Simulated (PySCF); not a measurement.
**From one method to the next for CI3⁺**

Starting from one script, swap the method and compare what comes out for CI3⁺.

The runs use PySCF 2.14.0; each script names its method and basis.

2 further runs of the same task are left out: 1 for a known fault of the program, 1 that didn't finish.

## Step 1: The starting structure

CI3⁺: 4 atoms, charge 1, spin multiplicity 1.

Bond lengths: C1–I2 2.052 Å, C1–I3 2.052 Å, C1–I4 2.052 Å. Angles: I2–C1–I3 120.0°, I2–C1–I4 120.0°, I3–C1–I4 120.0°.

Geometry (Å):

```tsv
atom	x (Å)	y (Å)	z (Å)
C1	0.00000	0.00000	0.00000
I2	0.00000	0.00000	2.05170
I3	1.77690	0.00000	-1.02580
I4	-1.77680	0.00000	-1.02590
```

## Step 2: Base script

Contents of input.py:

```python
from pyscf import gto, scf, mp

mol = gto.M(
    atom='C 0 0 0; I 0 0 2.0517; I 1.7769 0 -1.0258; I -1.7768 0 -1.0259',
    basis='lanl2dz',
    ecp={'I': 'lanl2dz'},
    charge=1,
    spin=0,
    verbose=4,
)
mf = scf.RHF(mol)
mf.kernel()
mp.MP2(mf).kernel()
mf.dip_moment()
print('orbital energies (hartree):', mf.mo_energy[..., max(0, mol.nelec[1]-3):mol.nelec[0]+3].round(4))
```

On the command line:

```sh
> OMP_NUM_THREADS=1 python input.py
```

Standard output (excerpt; [...] marks lines left out):

```text
[lines on the frontier levels of each cycle are left out]
PySCF version 2.14.0

[INPUT] verbose = 4
[INPUT] num. atoms = 4
[INPUT] num. electrons = 26
[INPUT] charge = 1
[INPUT] spin (= nelec alpha-beta = 2S) = 0
[INPUT] symmetry False subgroup None
[INPUT] Mole.unit = angstrom
[INPUT] Symbol           X                Y                Z      unit          X                Y                Z       unit  Magmom
[INPUT]  1 C      0.000000000000   0.000000000000   0.000000000000 AA    0.000000000000   0.000000000000   0.000000000000 Bohr   0.0
[INPUT]  2 I      0.000000000000   0.000000000000   2.051700000000 AA    0.000000000000   0.000000000000   3.877151089770 Bohr   0.0
[INPUT]  3 I      1.776900000000   0.000000000000  -1.025800000000 AA    3.357854350740   0.000000000000  -1.938481058579 Bohr   0.0
[INPUT]  4 I     -1.776800000000   0.000000000000  -1.025900000000 AA   -3.357665378127   0.000000000000  -1.938670031191 Bohr   0.0

nuclear repulsion = 54.387605968641
number of shells = 17
number of NR pGTOs = 61
number of NR cGTOs = 33
basis = lanl2dz
ecp = {'I': 'lanl2dz'}

******** <class 'pyscf.scf.hf.RHF'> ********
method = RHF
initial guess = minao
damping factor = 0
level_shift factor = 0
DIIS = <class 'pyscf.scf.diis.CDIIS'>
diis_start_cycle = 1
diis_space = 8
diis_damp = 0
SCF conv_tol = 1e-09
SCF conv_tol_grad = None
SCF max_cycles = 50
direct_scf = True
direct_scf_tol = 1e-13
Set gradient conv threshold to 3.16228e-05
Initial guess from minao.
init E= -61.0084705003538
cycle= 1 E= -70.7755426518037  delta_E= -9.77  |g|= 0.77  |ddm|= 5.78
cycle= 2 E= -70.7888470946471  delta_E= -0.0133  |g|= 0.716  |ddm|= 1.52
cycle= 3 E= -70.9389095921969  delta_E= -0.15  |g|= 0.102  |ddm|= 0.734
cycle= 4 E= -70.9436197514699  delta_E= -0.00471  |g|= 0.0232  |ddm|= 0.145
cycle= 5 E= -70.9445436261905  delta_E= -0.000924  |g|= 0.00801  |ddm|= 0.0995
cycle= 6 E= -70.9446603983284  delta_E= -0.000117  |g|= 0.00235  |ddm|= 0.0326
cycle= 7 E= -70.9446663057294  delta_E= -5.91e-06  |g|= 0.000172  |ddm|= 0.00779
cycle= 8 E= -70.9446663336479  delta_E= -2.79e-08  |g|= 2.02e-05  |ddm|= 0.000577
cycle= 9 E= -70.9446663338256  delta_E= -1.78e-10  |g|= 1.3e-06  |ddm|= 3.86e-05
Extra cycle  E= -70.9446663338266  delta_E= -1.07e-12  |g|= 6.04e-07  |ddm|= 4.08e-06
converged SCF energy = -70.9446663338266

******** <class 'pyscf.mp.mp2.RMP2'> ********
nocc = 13, nmo = 33
E(RMP2) = -71.1356746050833  E_corr = -0.191008271256678
E(SCS-RMP2) = -71.1296825827624  E_corr = -0.185016248935738
E_corr(same-spin) = -0.0509927037372419
E_corr(oppo-spin) = -0.140015567519437

WARN: System has nonzero charge 1; the dipole moment is origin-dependent.
Location of origin: [0. 0. 0.]

Dipole moment(X, Y, Z, Debye):  0.00001, -0.00000,  0.00009
orbital energies (hartree): [-0.5681 -0.5681 -0.5563 -0.2314 -0.1692 -0.0689]
```

It took 1.6 s on 1 thread of Arm Neoverse N1, shared host; peak memory 0.12 GiB.

In short: E(SCF) = -70.944666 Eh, 9 cycles, E(MP2) − E(SCF) = -0.19101 Eh.

The dipole of an ion depends on the origin.

## Step 3: Hcth407 (RKS)

Run 1 changes functional: none (Hartree–Fock) → hcth407; SCF type: RHF → RKS; step after the SCF: mp2 → analyze.

Edit input.py of step 2 so:

```diff
@@ -1,2 +1,2 @@
-from pyscf import gto, scf, mp
+from pyscf import gto, dft
 
@@ -10,5 +10,5 @@
 )
-mf = scf.RHF(mol)
+mf = dft.RKS(mol, xc='hcth407')
 mf.kernel()
-mp.MP2(mf).kernel()
+mf.mulliken_pop()
 mf.dip_moment()
```

On the command line:

```sh
> OMP_NUM_THREADS=1 python input.py
```

Standard output:

```text
[... 22 set-up lines left out, the same as in an earlier log ...]
******** <class 'pyscf.dft.rks.RKS'> ********
method = RKS
[... 12 set-up lines left out, the same as in an earlier log ...]
XC library pyscf.dft.libxc version 7.0.0
    S. Lehtola, C. Steigemann, M. J.T. Oliveira, and M. A.L. Marques.,  SoftwareX 7, 1–5 (2018)
XC functionals = hcth407
    A. D. Boese and N. C. Handy.,  J. Chem. Phys. 114, 5497 (2001)
radial grids:
    Treutler-Ahlrichs [JCP 102, 346 (1995); DOI:10.1063/1.469408] (M4) radial grids
[... 1 set-up line left out, the same as in an earlier log ...]
becke partition: Becke, JCP 88, 2547 (1988); DOI:10.1063/1.454033
pruning grids: <function nwchem_prune>
grids dens level: 3
symmetrized grids: False
atomic radii adjust function: <function treutler_atomic_radii_adjust>
small_rho_cutoff = 0
[... 2 set-up lines left out, the same as in an earlier log ...]
tot grids = 79992
init E= -62.8616145535916
  HOMO = -0.0362432774039583  LUMO = -0.0196544088386403  gap/eV = 0.45141
cycle= 1 E= -71.6580552629144  delta_E= -8.8  |g|=    1  |ddm|= 6.43
  HOMO = -0.537780632384928  LUMO = -0.345659569710536  gap/eV = 5.22788
cycle= 2 E= -71.1666302713751  delta_E= 0.491  |g|=  1.5  |ddm|= 3.19
  HOMO = -0.488102711515385  LUMO = -0.460684947345149  gap/eV = 0.74608
cycle= 3 E= -71.8248294204996  delta_E= -0.658  |g|= 0.977  |ddm|= 2.23
  HOMO = -0.436657239084065  LUMO = -0.386458903669935  gap/eV = 1.36597
cycle= 4 E= -72.0985661202181  delta_E= -0.274  |g|= 0.235  |ddm|= 0.814
  HOMO = -0.427109653211247  LUMO = -0.369759769304563  gap/eV = 1.56057
cycle= 5 E= -72.1151949385865  delta_E= -0.0166  |g|= 0.0395  |ddm|= 0.209
  HOMO = -0.42704528918374  LUMO = -0.368020626500108  gap/eV = 1.60614
cycle= 6 E= -72.115660837074  delta_E= -0.000466  |g|= 0.00366  |ddm|= 0.0287
  HOMO = -0.427051095719428  LUMO = -0.367885791283046  gap/eV = 1.60997
cycle= 7 E= -72.1156635712454  delta_E= -2.73e-06  |g|= 0.00186  |ddm|= 0.00796
  HOMO = -0.427053226234651  LUMO = -0.367879015722524  gap/eV = 1.61021
cycle= 8 E= -72.1156659530501  delta_E= -2.38e-06  |g|= 9.47e-05  |ddm|= 0.00431
  HOMO = -0.427055246950697  LUMO = -0.367880179620146  gap/eV = 1.61024
cycle= 9 E= -72.1156659589967  delta_E= -5.95e-09  |g|= 4.22e-06  |ddm|= 0.000219
  HOMO = -0.427055281887212  LUMO = -0.367880130321062  gap/eV = 1.61024
cycle= 10 E= -72.1156659589679  delta_E= 2.89e-11  |g|= 7.52e-06  |ddm|= 2.43e-05
  HOMO = -0.427055288487455  LUMO = -0.367880090447477  gap/eV = 1.61024
Extra cycle  E= -72.1156659586982  delta_E= 2.7e-10  |g|= 2.11e-05  |ddm|= 6.34e-05
converged SCF energy = -72.1156659586982
 ** Mulliken pop  **
pop of  0 C 1s            1.99821
pop of  0 C 2s            0.78053
pop of  0 C 3s            0.84558
pop of  0 C 2px           0.84484
pop of  0 C 2py           0.68540
pop of  0 C 2pz           0.84485
pop of  0 C 3px           0.20983
pop of  0 C 3py           0.38310
pop of  0 C 3pz           0.20982
pop of  1 I 5s            0.75038
pop of  1 I 6s            1.27842
pop of  1 I 5px           1.15731
pop of  1 I 5py           1.00297
pop of  1 I 5pz           0.67171
pop of  1 I 6px           0.74599
pop of  1 I 6py           0.64085
pop of  1 I 6pz           0.15162
pop of  2 I 5s            0.75039
pop of  2 I 6s            1.27842
pop of  2 I 5px           0.79309
pop of  2 I 5py           1.00298
pop of  2 I 5pz           1.03594
pop of  2 I 6px           0.30021
pop of  2 I 6py           0.64086
pop of  2 I 6pz           0.59741
pop of  3 I 5s            0.75038
pop of  3 I 6s            1.27842
pop of  3 I 5px           0.79314
pop of  3 I 5py           1.00299
pop of  3 I 5pz           1.03591
pop of  3 I 6px           0.30024
pop of  3 I 6py           0.64085
pop of  3 I 6pz           0.59736
 ** Mulliken atomic charges  **
charge of    0C =     -0.80216
charge of    1I =      0.60075
charge of    2I =      0.60071
charge of    3I =      0.60069

WARN: System has nonzero charge 1; the dipole moment is origin-dependent.
Location of origin: [0. 0. 0.]

Dipole moment(X, Y, Z, Debye):  0.00038, -0.00000,  0.00049
orbital energies (hartree): [-0.4552 -0.4552 -0.4271 -0.3679 -0.328  -0.2369]
```

Run time: 4 s. Hardware: 1 thread of Arm Neoverse N1, shared host; peak memory 0.2 GiB.

Result: E(SCF) = -72.115666 Eh, 10 cycles.

## Step 4: Pbe0 (RKS)

Run 2 changes functional: none (Hartree–Fock) → pbe0; SCF type: RHF → RKS; step after the SCF: mp2 → analyze.

Edit input.py of step 2 so:

```diff
@@ -1,2 +1,2 @@
-from pyscf import gto, scf, mp
+from pyscf import gto, dft
 
@@ -10,5 +10,5 @@
 )
-mf = scf.RHF(mol)
+mf = dft.RKS(mol, xc='pbe0')
 mf.kernel()
-mp.MP2(mf).kernel()
+mf.mulliken_pop()
 mf.dip_moment()
```

On the command line:

```sh
> OMP_NUM_THREADS=1 python input.py
```

Standard output (excerpt; [...] marks lines left out):

```text
[lines on the frontier levels of each cycle are left out]
[... 38 set-up lines left out, the same as in an earlier log ...]
XC functionals = pbe0
    C. Adamo and V. Barone.,  J. Chem. Phys. 110, 6158 (1999)
    M. Ernzerhof and G. E. Scuseria.,  J. Chem. Phys. 110, 5029 (1999)
[... 12 set-up lines left out, the same as in an earlier log ...]
init E= -62.3746678852376
cycle= 1 E= -71.6287422765122  delta_E= -9.25  |g|= 0.665  |ddm|= 6.25
cycle= 2 E= -71.7456767715244  delta_E= -0.117  |g|= 0.559  |ddm|= 2.14
cycle= 3 E= -71.7579437316094  delta_E= -0.0123  |g|= 0.552  |ddm|= 0.896
cycle= 4 E= -71.848930170734  delta_E= -0.091  |g|= 0.0138  |ddm|= 0.505
cycle= 5 E= -71.8489948645981  delta_E= -6.47e-05  |g|= 0.00139  |ddm|= 0.0147
cycle= 6 E= -71.8489955396289  delta_E= -6.75e-07  |g|= 0.00018  |ddm|= 0.00174
cycle= 7 E= -71.8489955494966  delta_E= -9.87e-09  |g|= 3.31e-05  |ddm|= 0.000223
cycle= 8 E= -71.8489955501707  delta_E= -6.74e-10  |g|= 2.71e-06  |ddm|= 7.21e-05
Extra cycle  E= -71.8489955501597  delta_E= 1.1e-11  |g|= 6.59e-06  |ddm|= 9.06e-06
converged SCF energy = -71.8489955501597
 ** Mulliken pop  **
pop of  0 C 1s            1.99841
pop of  0 C 2s            0.76314
pop of  0 C 3s            0.87545
pop of  0 C 2px           0.86512
pop of  0 C 2py           0.61986
pop of  0 C 2pz           0.86513
pop of  0 C 3px           0.24901
pop of  0 C 3py           0.40428
pop of  0 C 3pz           0.24899
pop of  1 I 5s            0.74278
pop of  1 I 6s            1.27619
pop of  1 I 5px           1.13921
pop of  1 I 5py           0.98653
pop of  1 I 5pz           0.63716
pop of  1 I 6px           0.77163
pop of  1 I 6py           0.67208
pop of  1 I 6pz           0.14462
pop of  2 I 5s            0.74278
pop of  2 I 6s            1.27618
pop of  2 I 5px           0.76264
pop of  2 I 5py           0.98653
pop of  2 I 5pz           1.01371
pop of  2 I 6px           0.30136
pop of  2 I 6py           0.67210
pop of  2 I 6pz           0.61491
pop of  3 I 5s            0.74278
pop of  3 I 6s            1.27619
pop of  3 I 5px           0.76268
pop of  3 I 5py           0.98653
pop of  3 I 5pz           1.01368
pop of  3 I 6px           0.30139
pop of  3 I 6py           0.67208
pop of  3 I 6pz           0.61486
 ** Mulliken atomic charges  **
charge of    0C =     -0.88940
charge of    1I =      0.62981
charge of    2I =      0.62979
charge of    3I =      0.62981

WARN: System has nonzero charge 1; the dipole moment is origin-dependent.
Location of origin: [0. 0. 0.]

Dipole moment(X, Y, Z, Debye):  0.00002, -0.00000,  0.00007
orbital energies (hartree): [-0.486  -0.486  -0.4635 -0.3425 -0.2911 -0.197 ]
```

Run time: 3.3 s. Hardware: 1 thread of Arm Neoverse N1, shared host; peak memory 0.2 GiB.

This run: E(SCF) = -71.848996 Eh, 8 cycles.

## Step 5: All runs together

```tsv
run	E(SCF) (hartree)	from base (eV)	cycles	gap (eV)	after the SCF
base	-70.944666	0	9	8.84	MP2 correlation -5.198 eV
hcth407 (RKS)	-72.115666	not comparable	10	1.61	n/a
pbe0 (RKS)	-71.848996	not comparable	8	3.29	n/a
```

Wall time on 1 thread of Arm Neoverse N1, shared host, start-up included: base 1.6 s; hcth407 (RKS) 4 s; pbe0 (RKS) 3.3 s.

**Reading.** The gap between the frontier levels is 1.6 eV with hcth407 (0 % exact exchange) and 3.3 eV with pbe0 (25 %): exact exchange opens it. A lower total energy from another functional means nothing by itself.
